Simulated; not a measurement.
# K3GaF6: normal modes, part 3 of 4

The task, for K3GaF6: relax the cell and get the zone-centre phonons.

DFT PBE, scalar-relativistic, plane waves, PAW. Earlier steps stand in the parts before.

### Step 4. The relaxation

input.yaml reads:

```yaml
crystal:
  lattice:
    - [0.0, 4.4180313397, 4.4180313397]
    - [4.4180313397, 0.0, 4.4180313397]
    - [4.4180313397, 4.4180313397, 0.0]
  atoms:
    - { symbol: K, position: [0.25, 0.25, 0.25] }
    - { symbol: K, position: [0.75, 0.75, 0.75] }
    - { symbol: K, position: [0.0, 0.0, 0.0] }
    - { symbol: Ga, position: [0.5, 0.5, 0.5] }
    - { symbol: F, position: [0.7173300705, 0.2826699295, 0.2826699295] }
    - { symbol: F, position: [0.2826699295, 0.7173300705, 0.2826699295] }
    - { symbol: F, position: [0.2826699295, 0.7173300705, 0.7173300705] }
    - { symbol: F, position: [0.7173300705, 0.2826699295, 0.7173300705] }
    - { symbol: F, position: [0.2826699295, 0.2826699295, 0.7173300705] }
    - { symbol: F, position: [0.7173300705, 0.7173300705, 0.2826699295] }
basis:
  ecutwfc: 420
kpoints:
  mp_grid: { grid: [6, 6, 6] }
hamiltonian:
  xc: pbe
scf:
  occupations: { method: gaussian, width: 0.02 }
output:
  forces: true
  stress: true
  eigenvalues: true
relax:
  adjacent_minimum: "off"
  f_tol: 0.005
  max_steps: 80
  cell: { stress_tol: 0.05 }
```

Run with:

```
dft run input.yaml --threads 2 --pin off --max-ram 5120MiB --backend cpu --events-out ev --progress --plain --runs-dir out
```

Standard output:

```text
Warning: RAYON_NUM_THREADS=2 ignored (pool sized by the plan → 2); use --threads N
Engine: dft, aarch64-unknown-linux-gnu
Pseudopotentials: kind: paw
Pseudopotential: K, paw, valence charge 9, recommended cutoff 420 eV (normal), K.paw
Pseudopotential: Ga, paw, valence charge 13, recommended cutoff 420 eV (normal), Ga.paw
Pseudopotential: F, paw, valence charge 7, recommended cutoff 420 eV (normal), F.paw
Functional definition: PBE
  parameter kappa = 0.804
  parameter beta = 0.06672455060314922
  exchange = pbe_x(kappa = kappa, mu = beta*pi^2/3)
  correlation = pbe_c(beta = beta)
Crystal: 10 atoms, lattice volume = 172.471 Å³
Basis set: ecut = 420 eV, 3383 PW (Γ), exchange–correlation on 90×90×90 points (8 copies of the dense FFT grid, shifted against one another)
Bands: 51, of which v1, the nominal top of the filled ones, is band 41 counted from 1 (40 counted from 0)
Symmetry: 48 space group operations
Space group: Fm-3m (ITA 225), of the structure as read, at distance tolerance 5.6e-5 Å
k-points: 16 of 216
Non-local potential: K, projectors of the file, l = 0: 3, l = 1: 2, l = 2: 2
Non-local potential: Ga, projectors of the file, l = 0: 2, l = 1: 2, l = 2: 3, l = 3: 1
Non-local potential: F, projectors of the file, l = 0: 2, l = 1: 2, l = 2: 1
PAW form: soft (Blöchl's): semilocal exchange-correlation on the pseudo side does not see the compensation charge
PAW one-centre angular grid: K, 110 points (default); XC on 64 Gauss nodes
PAW one-centre angular grid: Ga, 590 points (default); XC on 64 Gauss nodes
PAW one-centre angular grid: F, 110 points (default); XC on 64 Gauss nodes
Initial density: superposition of atomic densities (neutral atoms: chi_scale 0, normalization atom), corrected by the library's trained network
Initial wavefunctions: pseudopotential atomic-orbital guess
Functional: x = pbe(κ = 0.804, μ = 0.2195149727645171), c = pbe(β = 0.06672455060314922)
SCF iter   1: F=—  HF=-13257.741954 eV  |F-HF|=—  |Δ(HF+E_count)|=         —  Δρ=4.59e-4  dr2=1.17e-4  ethr=1.77e-3  ⟨swp⟩=7.6  Hψ=3807  notcnv=0  defer=3
preconditioner: auto → Resta (q_TF=auto, 2.410 Å⁻¹)  ε∞=2.9  [insulator: Δε(μ)=5.855 eV  Ē_g=18.478 eV  σ=0.020 eV  W_gap=1.00  n_scr=50 (ndim 8)  ℏωp=25.6 eV  f_vac=0.161  D(μ)=0.00/eV (n_scr^D=0)  ε∞_Penn≈2.9]
SCF iter   2: F=—  HF=-13257.742175 eV  |F-HF|=—  |Δ(HF+E_count)|=   2.21e-4  Δρ=2.40e-4  dr2=3.96e-5  ethr=1.42e-7  ⟨swp⟩=2.7  Hψ=1697  notcnv=0  defer=66
SCF iter   3: F=—  HF=-13257.742515 eV  |F-HF|=—  |Δ(HF+E_count)|=   3.40e-4  Δρ=1.38e-4  dr2=1.98e-5  ethr=4.83e-8  ⟨swp⟩=2.0  Hψ=1347  notcnv=0  defer=66
SCF iter   4: F=—  HF=-13257.742513 eV  |F-HF|=—  |Δ(HF+E_count)|=   2.01e-6  Δρ=2.46e-5  dr2=1.34e-6  ethr=2.42e-8  ⟨swp⟩=2.0  Hψ=1027  notcnv=0  defer=66
SCF iter   5: F=—  HF=-13257.742513 eV  |F-HF|=—  |Δ(HF+E_count)|=   1.03e-7  Δρ=1.07e-5  dr2=1.23e-7  ethr=1.63e-9  ⟨swp⟩=2.0  Hψ=1279  notcnv=0  defer=66
SCF iter   6: F=-13257.742513 eV  HF=-13257.742513 eV  |F-HF|=2.85e-8  |Δ(HF+E_count)|=   9.36e-8  Δρ=3.87e-6  dr2=1.64e-8  ethr=1.22e-10  ⟨swp⟩=9.6  Hψ=3811  notcnv=0
SCF 1 converged in 6 iterations: F = -13257.742513 eV  dr2 = 1.64e-8
relax step   1: F+E_penalty+E_count = -13257.74251287 eV  Δ(F+E_penalty+E_count) = +0.000e0 eV  max|allowed force component| = 2.596e-4 eV/Å  Δτ_max = 0.0000 Å  P = +0.390 GPa  Ω = 172.471 Å³  (6 SCF iters, dr2 threshold 1.00e-7 eV, accepted)
Crystal: 10 atoms, lattice volume = 174.091 Å³
Basis set: ecut = 420 eV, 3479 PW (Γ), exchange–correlation on 90×90×90 points (8 copies of the dense FFT grid, shifted against one another)
Initial density: handed on by an earlier stage of this run
Initial wavefunctions: those handed on with the density
iter 1 solved again at ethr=1.45e-6 eV; its pass at ethr=3.10e-3 eV (dr2=1.19e-3 eV) is discarded
SCF iter   1: F=—  HF=-13257.740364 eV  |F-HF|=—  |Δ(HF+E_count)|=         —  Δρ=1.13e-3  dr2=1.46e-3  ethr=1.45e-6  ⟨swp⟩=2.2  Hψ=3257  notcnv=0
preconditioner: auto → Resta (q_TF=auto, 2.407 Å⁻¹)  ε∞=2.9  [insulator: Δε(μ)=5.837 eV  Ē_g=18.446 eV  σ=0.020 eV  W_gap=1.00  n_scr=50 (ndim 8)  ℏωp=25.5 eV  f_vac=0.168  D(μ)=0.00/eV (n_scr^D=0)  ε∞_Penn≈2.9]
SCF iter   2: F=—  HF=-13257.739942 eV  |F-HF|=—  |Δ(HF+E_count)|=   4.22e-4  Δρ=5.53e-4  dr2=2.47e-4  ethr=1.45e-6  ⟨swp⟩=2.0  Hψ=1332  notcnv=0
SCF iter   3: F=—  HF=-13257.740010 eV  |F-HF|=—  |Δ(HF+E_count)|=   6.85e-5  Δρ=2.42e-4  dr2=7.39e-5  ethr=3.01e-7  ⟨swp⟩=3.0  Hψ=1503  notcnv=0
SCF iter   4: F=—  HF=-13257.739987 eV  |F-HF|=—  |Δ(HF+E_count)|=   2.36e-5  Δρ=4.65e-5  dr2=3.08e-6  ethr=9.01e-8  ⟨swp⟩=2.1  Hψ=1243  notcnv=0
SCF iter   5: F=—  HF=-13257.739987 eV  |F-HF|=—  |Δ(HF+E_count)|=   8.84e-7  Δρ=1.52e-5  dr2=2.56e-7  ethr=4.65e-10  ⟨swp⟩=4.7  Hψ=3937  notcnv=0
SCF iter   6: F=-13257.739987 eV  HF=-13257.739987 eV  |F-HF|=1.11e-8  |Δ(HF+E_count)|=   1.29e-7  Δρ=5.13e-6  dr2=2.51e-8  ethr=3.13e-10  ⟨swp⟩=4.4  Hψ=2740  notcnv=0
SCF 2 converged in 6 iterations: F = -13257.739987 eV  dr2 = 2.51e-8
relax step   2: F+E_penalty+E_count = -13257.73998738 eV  Δ(F+E_penalty+E_count) = +2.525e-3 eV  max|allowed force component| = 2.661e-2 eV/Å  Δτ_max = 0.0050 Å  P = +0.042 GPa  Ω = 174.091 Å³  energy of the carried Pulay correction = -4.302e-3 eV  (6 SCF iters, dr2 threshold 3.81e-7 eV, accepted)
Crystal: 10 atoms, lattice volume = 174.020 Å³
iter 1 solved again at ethr=3.24e-8 eV; its pass at ethr=3.10e-3 eV (dr2=2.66e-5 eV) is discarded
SCF iter   1: F=—  HF=-13257.740292 eV  |F-HF|=—  |Δ(HF+E_count)|=         —  Δρ=2.43e-4  dr2=3.07e-5  ethr=3.24e-8  ⟨swp⟩=2.0  Hψ=2674  notcnv=0
preconditioner: auto → Resta (q_TF=auto, 2.407 Å⁻¹)  ε∞=2.9  [insulator: Δε(μ)=5.812 eV  Ē_g=18.444 eV  σ=0.020 eV  W_gap=1.00  n_scr=50 (ndim 8)  ℏωp=25.5 eV  f_vac=0.167  D(μ)=0.00/eV (n_scr^D=0)  ε∞_Penn≈2.9]
SCF iter   2: F=—  HF=-13257.740288 eV  |F-HF|=—  |Δ(HF+E_count)|=   3.66e-6  Δρ=1.14e-4  dr2=3.94e-6  ethr=3.24e-8  ⟨swp⟩=2.0  Hψ=1136  notcnv=0
SCF iter   3: F=—  HF=-13257.740288 eV  |F-HF|=—  |Δ(HF+E_count)|=   6.15e-8  Δρ=5.27e-5  dr2=8.01e-7  ethr=4.81e-9  ⟨swp⟩=2.2  Hψ=1129  notcnv=0
SCF iter   4: F=-13257.740288 eV  HF=-13257.740288 eV  |F-HF|=2.45e-8  |Δ(HF+E_count)|=   4.38e-8  Δρ=4.29e-6  dr2=2.37e-8  ethr=5.40e-11  ⟨swp⟩=3.8  Hψ=3502  notcnv=0
SCF 3 converged in 4 iterations: F = -13257.740288 eV  dr2 = 2.37e-8
relax step   3: F+E_penalty+E_count = -13257.74028841 eV  Δ(F+E_penalty+E_count) = -3.010e-4 eV  max|allowed force component| = 4.460e-3 eV/Å  Δτ_max = 0.0013 Å  P = +0.013 GPa  Ω = 174.020 Å³  energy of the carried Pulay correction = -4.113e-3 eV  (4 SCF iters, dr2 threshold 4.43e-8 eV, accepted)
Initial wavefunctions: pseudopotential atomic-orbital guess (no wavefunctions were taken with the density)
iter 1 solved again at ethr=3.53e-8 eV; its pass at ethr=3.10e-3 eV (dr2=2.90e-5 eV) is discarded
SCF iter   1: F=—  HF=-13257.742950 eV  |F-HF|=—  |Δ(HF+E_count)|=         —  Δρ=1.62e-4  dr2=2.55e-6  ethr=3.53e-8  ⟨swp⟩=3.2  Hψ=6091  notcnv=0
preconditioner: auto → Resta (q_TF=auto, 2.407 Å⁻¹)  ε∞=2.9  [insulator: Δε(μ)=5.815 eV  Ē_g=18.445 eV  σ=0.020 eV  W_gap=1.00  n_scr=50 (ndim 8)  ℏωp=25.5 eV  f_vac=0.167  D(μ)=0.00/eV (n_scr^D=0)  ε∞_Penn≈2.9]
SCF iter   2: F=—  HF=-13257.744186 eV  |F-HF|=—  |Δ(HF+E_count)|=   1.24e-3  Δρ=7.85e-5  dr2=7.51e-7  ethr=3.10e-9  ⟨swp⟩=2.0  Hψ=1440  notcnv=0
SCF iter   3: F=—  HF=-13257.744486 eV  |F-HF|=—  |Δ(HF+E_count)|=   3.00e-4  Δρ=3.47e-5  dr2=9.90e-8  ethr=9.16e-10  ⟨swp⟩=2.6  Hψ=1358  notcnv=0
SCF iter   4: F=—  HF=-13257.744556 eV  |F-HF|=—  |Δ(HF+E_count)|=   7.00e-5  Δρ=1.29e-6  dr2=1.38e-9  ethr=1.21e-10  ⟨swp⟩=2.0  Hψ=1328  notcnv=0
SCF iter   5: F=—  HF=-13257.744556 eV  |F-HF|=—  |Δ(HF+E_count)|=   1.18e-8  Δρ=3.40e-7  dr2=2.06e-10  ethr=1.68e-12  ⟨swp⟩=2.0  Hψ=1424  notcnv=0
SCF iter   6: F=-13257.744556 eV  HF=-13257.744556 eV  |F-HF|=2.73e-11  |Δ(HF+E_count)|=   1.26e-9  Δρ=1.17e-7  dr2=3.30e-11  ethr=1.00e-12  ⟨swp⟩=4.4  Hψ=2744  notcnv=0
SCF 4 converged in 6 iterations: F = -13257.744556 eV  dr2 = 3.30e-11
relax step   4: F+E_penalty+E_count = -13257.74455552 eV  Δ(F+E_penalty+E_count) = -4.267e-3 eV  max|allowed force component| = 4.506e-3 eV/Å  Δτ_max = 0.0000 Å  P = +0.065 GPa  Ω = 174.020 Å³  stress off target by 6.52e-2 GPa  SCF on the basis re-selected at this cell (its energy is not comparable with the rows above)  (6 SCF iters)
basis re-selected at this cell: Δ(F+E_penalty+E_count) = -4.267e-3 eV, ΔP = +0.052 GPa vs the last step (what re-selecting the basis moved, of the pressure what is left beyond the Pulay correction that the steps carried, after the strain that the cell walked since its last selection, with what the two solves' SCF thresholds leave and, on support functions, any second-order correction that the steps lacked; it is no measure of the basis error at this ecutwfc). This SCF's stress stands 6.52e-2 GPa from its target on what of the cell is left free (relax.cell.stress_tol is 5.00e-2 GPa) and its largest allowed force component is 4.51e-3 eV/Å (relax.f_tol is 5.00e-3 eV/Å): not within both, so this SCF does not close the relaxation
Crystal: 10 atoms, lattice volume = 174.242 Å³
iter 1 solved again at ethr=2.15e-8 eV; its pass at ethr=3.10e-3 eV (dr2=1.76e-5 eV) is discarded
SCF iter   1: F=—  HF=-13257.743879 eV  |F-HF|=—  |Δ(HF+E_count)|=         —  Δρ=1.05e-4  dr2=1.95e-5  ethr=2.15e-8  ⟨swp⟩=2.2  Hψ=3066  notcnv=0
preconditioner: auto → Resta (q_TF=auto, 2.406 Å⁻¹)  ε∞=2.9  [insulator: Δε(μ)=5.810 eV  Ē_g=18.439 eV  σ=0.020 eV  W_gap=1.00  n_scr=50 (ndim 8)  ℏωp=25.5 eV  f_vac=0.166  D(μ)=0.00/eV (n_scr^D=0)  ε∞_Penn≈2.9]
SCF iter   2: F=—  HF=-13257.743881 eV  |F-HF|=—  |Δ(HF+E_count)|=   2.26e-6  Δρ=5.23e-5  dr2=4.04e-6  ethr=2.15e-8  ⟨swp⟩=2.0  Hψ=1280  notcnv=0
SCF iter   3: F=—  HF=-13257.744007 eV  |F-HF|=—  |Δ(HF+E_count)|=   1.26e-4  Δρ=2.16e-5  dr2=1.10e-6  ethr=4.93e-9  ⟨swp⟩=3.0  Hψ=1664  notcnv=0
SCF iter   4: F=—  HF=-13257.744007 eV  |F-HF|=—  |Δ(HF+E_count)|=   3.76e-7  Δρ=6.61e-6  dr2=5.62e-8  ethr=1.35e-9  ⟨swp⟩=2.1  Hψ=1264  notcnv=0
SCF iter   5: F=-13257.744007 eV  HF=-13257.744007 eV  |F-HF|=1.36e-9  |Δ(HF+E_count)|=   1.99e-8  Δρ=8.15e-7  dr2=1.02e-9  ethr=1.30e-11  ⟨swp⟩=4.5  Hψ=2590  notcnv=0
SCF 5 converged in 5 iterations: F = -13257.744007 eV  dr2 = 1.02e-9
relax step   5: F+E_penalty+E_count = -13257.74400694 eV  Δ(F+E_penalty+E_count) = +5.486e-4 eV  max|allowed force component| = 5.686e-5 eV/Å  Δτ_max = 0.0003 Å  P = +0.006 GPa  Ω = 174.242 Å³  energy of the carried Pulay correction = -5.942e-4 eV  (5 SCF iters, dr2 threshold 1.06e-8 eV, accepted)
iter 1 solved again at ethr=2.72e-8 eV; its pass at ethr=3.10e-3 eV (dr2=2.23e-5 eV) is discarded
SCF iter   1: F=—  HF=-13257.744461 eV  |F-HF|=—  |Δ(HF+E_count)|=         —  Δρ=1.11e-5  dr2=3.17e-8  ethr=2.72e-8  ⟨swp⟩=3.3  Hψ=6101  notcnv=0
preconditioner: auto → Resta (q_TF=auto, 2.406 Å⁻¹)  ε∞=2.9  [insulator: Δε(μ)=5.808 eV  Ē_g=18.439 eV  σ=0.020 eV  W_gap=1.00  n_scr=50 (ndim 8)  ℏωp=25.5 eV  f_vac=0.166  D(μ)=0.00/eV (n_scr^D=0)  ε∞_Penn≈2.9]
SCF iter   2: F=—  HF=-13257.744594 eV  |F-HF|=—  |Δ(HF+E_count)|=   1.33e-4  Δρ=5.12e-6  dr2=8.75e-9  ethr=3.86e-11  ⟨swp⟩=2.0  Hψ=1455  notcnv=0
SCF iter   3: F=—  HF=-13257.744594 eV  |F-HF|=—  |Δ(HF+E_count)|=   9.56e-9  Δρ=1.43e-6  dr2=6.17e-10  ethr=1.07e-11  ⟨swp⟩=2.1  Hψ=1296  notcnv=0
SCF iter   4: F=-13257.744594 eV  HF=-13257.744594 eV  |F-HF|=3.82e-11  |Δ(HF+E_count)|=  9.42e-10  Δρ=2.39e-7  dr2=6.43e-11  ethr=1.00e-12  ⟨swp⟩=5.1  Hψ=3000  notcnv=0
SCF 6 converged in 4 iterations: F = -13257.744594 eV  dr2 = 6.43e-11
relax step   6: F+E_penalty+E_count = -13257.74459414 eV  Δ(F+E_penalty+E_count) = -5.872e-4 eV  max|allowed force component| = 7.617e-5 eV/Å  Δτ_max = 0.0000 Å  P = +0.009 GPa  Ω = 174.242 Å³  stress off target by 9.10e-3 GPa  SCF on the basis re-selected at this cell (its energy is not comparable with the rows above)  (4 SCF iters)
basis re-selected at this cell: Δ(F+E_penalty+E_count) = -5.872e-4 eV, ΔP = +0.004 GPa vs the last step (what re-selecting the basis moved, of the pressure what is left beyond the Pulay correction that the steps carried, after the strain that the cell walked since its last selection, with what the two solves' SCF thresholds leave and, on support functions, any second-order correction that the steps lacked; it is no measure of the basis error at this ecutwfc). This SCF's stress stands 9.10e-3 GPa from its target on what of the cell is left free (relax.cell.stress_tol is 5.00e-2 GPa) and its largest allowed force component is 7.62e-5 eV/Å (relax.f_tol is 5.00e-3 eV/Å): within both
SCF converged after 4 iterations
Free energy (F): -13257.744594 eV
Harris-Foulkes:  -13257.744594 eV  (|F-HF|=3.82e-11)
Internal energy: -13257.744594 eV  (E = F + TS)
E sigma→0 (E₀):  -13257.744594 eV
Fermi energy:    3.906899 eV
--- Per-component energies (eV) ---
  E_band       = -632.136713
  E_kinetic    = 2118.800358
  E_local      = -8300.523558  (includes V_loc(G=0)·N_el)
  E_nonlocal   = 914.056114
  E_hartree    = 3359.295976
  E_xc         = -953.323191
  E_vxc        = -1166.640907  (∫ρ·V_xc dr)
  E_paw        = -5550.467106  (= ΣΔE_a)
  E_vpaw       = -916.432869  (= ΣTr[D̂ρ^β])
  E_aug_tail   = 0.012243  (compensation charges beyond the density's cutoff)
  E_ewald      = -4845.595430
  E_smearing   = -0.000000  (= −TS)
  E_closure    = 0.000000  (closes the sum)
  Σ components = -13257.744594   (vs F -13257.744594, Δ=0.00e0)
--- Forces (eV/Å), atoms counted from 1 ---
  atom   1  K      0.00000000    -0.00000000    -0.00000000
  atom   2  K     -0.00000000     0.00000000     0.00000000
  atom   3  K     -0.00000000     0.00000000    -0.00000000
  atom   4  Ga     0.00000000    -0.00000000     0.00000000
  atom   5  F     -0.00007617    -0.00000000    -0.00000000
  atom   6  F      0.00000000    -0.00007617     0.00000000
  atom   7  F      0.00007617     0.00000000     0.00000000
  atom   8  F     -0.00000000     0.00007617    -0.00000000
  atom   9  F     -0.00000000     0.00000000    -0.00007617
  atom  10  F      0.00000000    -0.00000000     0.00007617
  max |Σ_I F_I| component: 5.42e-19 eV/Å
--- Stress (GPa, compression-positive) ---
        0.009105      -0.000000      -0.000000
        0.000000       0.009105      -0.000000
       -0.000000       0.000000       0.009105
  P = ⅓ Tr σ = 0.0091 GPa (0.091 kbar)
--- Band table (eV; the first three rows and the last of 16) ---
  k-point 0: bands = ["-25.6421", "-25.6309", "-24.3693", "-19.0075", "-18.5475", "-18.5475", "-18.5475", "-18.4516", "-18.4516", "-9.7555", "-9.7555", "-9.7555", "-9.6983", "-9.6983", "-9.1409", "-9.1409", "-9.1409", "-9.1029", "-9.1029", "-9.1029", "-7.9399", "-7.9399", "-7.9399", "-3.3539", "-1.1766", "-1.1766", "-1.1766", "-0.3728", "-0.3728", "-0.3728", "0.3914", "0.3914", "0.4926", "0.4926", "0.4926", "0.5606", "0.5606", "0.5606", "1.0031", "1.0031", "1.0031", "6.8106", "10.3539", "10.3539", "10.5835", "10.7868", "10.7868", "10.7868", "11.3914", "11.3914", "11.3914"]
  k-point 1: bands = ["-25.6412", "-25.6315", "-24.3693", "-19.0146", "-18.5434", "-18.5434", "-18.5420", "-18.4561", "-18.4561", "-9.7548", "-9.7548", "-9.7536", "-9.7063", "-9.7063", "-9.1369", "-9.1369", "-9.1349", "-9.1028", "-9.1028", "-9.0961", "-7.9528", "-7.9256", "-7.9256", "-3.2855", "-1.2416", "-1.2163", "-1.2163", "-0.3712", "-0.3453", "-0.3453", "0.4029", "0.4029", "0.4594", "0.4594", "0.4600", "0.5089", "0.5824", "0.5824", "0.9750", "0.9750", "0.9856", "7.0854", "10.3848", "10.4698", "10.4698", "10.8933", "10.9084", "10.9084", "11.2082", "11.3854", "11.3854"]
  k-point 2: bands = ["-25.6387", "-25.6332", "-24.3693", "-19.0286", "-18.5335", "-18.5335", "-18.5313", "-18.4668", "-18.4668", "-9.7536", "-9.7536", "-9.7499", "-9.7216", "-9.7216", "-9.1263", "-9.1263", "-9.1176", "-9.1054", "-9.1054", "-9.0884", "-7.9772", "-7.8973", "-7.8973", "-3.1352", "-1.3857", "-1.2916", "-1.2916", "-0.3580", "-0.2794", "-0.2794", "0.2564", "0.3353", "0.3353", "0.4761", "0.4761", "0.5453", "0.6158", "0.6158", "0.9201", "0.9201", "0.9456", "7.7920", "9.8194", "10.7727", "10.7727", "10.8705", "11.1813", "11.1813", "11.1834", "11.3410", "11.3410"]
  k-point 15: bands = ["-25.6364", "-25.6346", "-24.3694", "-19.0222", "-18.5516", "-18.5506", "-18.5351", "-18.4602", "-18.4493", "-9.7501", "-9.7497", "-9.7487", "-9.7148", "-9.7030", "-9.1322", "-9.1244", "-9.1197", "-9.0956", "-9.0792", "-9.0753", "-7.9416", "-7.9390", "-7.9213", "-3.2244", "-1.3261", "-1.1677", "-1.1594", "-0.4417", "-0.2482", "-0.1282", "0.2628", "0.3465", "0.3849", "0.3860", "0.3996", "0.4109", "0.4626", "0.5528", "0.7480", "0.8313", "0.9491", "8.7531", "9.6161", "10.0891", "10.3961", "11.0747", "11.3230", "11.6043", "11.7935", "11.8235", "12.2083"]
--- Relaxed structure (4 steps of the walk, 4 accepted, 2 SCFs on fresh bases) ---
  F+E_penalty+E_count = -13257.74459414 eV   max|allowed force component| = 7.617e-5 eV/Å   (the final SCF, on the basis selected at the relaxed cell)
  cell:  # Å, volume = 174.2425 Å³
    - [6.369215041119488e-35, 4.433104909539288, 4.433104909539288]
    - [4.433104909539288, -8.916901057567282e-35, 4.433104909539288]
    - [4.433104909539288, 4.433104909539288, -2.547686016447795e-35]
  atoms:
    - { symbol: K, position: [0.25, 0.25, 0.25] }
    - { symbol: K, position: [0.7500000000000001, 0.7500000000000001, 0.7500000000000001] }
    - { symbol: K, position: [-1.2883705360803927e-20, -4.2332174756924144e-20, 1.9018803151662194e-20] }
    - { symbol: Ga, position: [0.5, 0.5, 0.5] }
    - { symbol: F, position: [0.7168855081533472, 0.28311449184665266, 0.28311449184665266] }
    - { symbol: F, position: [0.28311449184665266, 0.7168855081533472, 0.28311449184665266] }
    - { symbol: F, position: [0.2831144918466526, 0.7168855081533473, 0.7168855081533472] }
    - { symbol: F, position: [0.7168855081533473, 0.2831144918466526, 0.7168855081533472] }
    - { symbol: F, position: [0.28311449184665266, 0.28311449184665266, 0.7168855081533472] }
    - { symbol: F, position: [0.7168855081533473, 0.7168855081533473, 0.2831144918466526] }
```

It took 23 s on 2 threads of Arm Neoverse V2, shared host; peak memory 0.51 GiB.

Step by step:

| step | E - E(step 1) (eV/cell) | largest force component (eV/Å) | pressure (GPa) | volume (Å³) |
| --- | --- | --- | --- | --- |
| 1 | 0.0000 | 0.0003 | 0.39 | 172.47 |
| 2 | 0.0025 | 0.0266 | 0.04 | 174.09 |
| 3 | 0.0022 | 0.0045 | 0.01 | 174.02 |
| 4 | -0.0020 | 0.0045 | 0.07 | 174.02 |
| 5 | -0.0015 | 0.0001 | 0.01 | 174.24 |
| 6 | -0.0021 | 0.0001 | 0.01 | 174.24 |

Step 1 is the start. Steps 4, 6 each repeat the geometry before them on a plane-wave basis chosen anew, so the energy can jump there without any move. The walk judges its steps with a correction for the finite basis (Pulay term) that this column leaves out, so accepted steps can climb here and lower ones be refused.

Lengths and angles in the start's conventional setting:

|  | before | after | change |
| --- | --- | --- | --- |
| a (Å) | 8.836 | 8.866 | +0.3 % |
| b (Å) | 8.836 | 8.866 | +0.3 % |
| c (Å) | 8.836 | 8.866 | +0.3 % |
| volume (Å³/atom) | 17.25 | 17.42 | +1.0 % |
| shortest distance (Å) | 1.920 | 1.923 | +0.1 % |
| space group (0.01 Å) | Fm-3m | Fm-3m | same |

The run keeps the 48 symmetry operations of the start, so it could not have lowered the symmetry.

(Continued in part 4 of 4.)
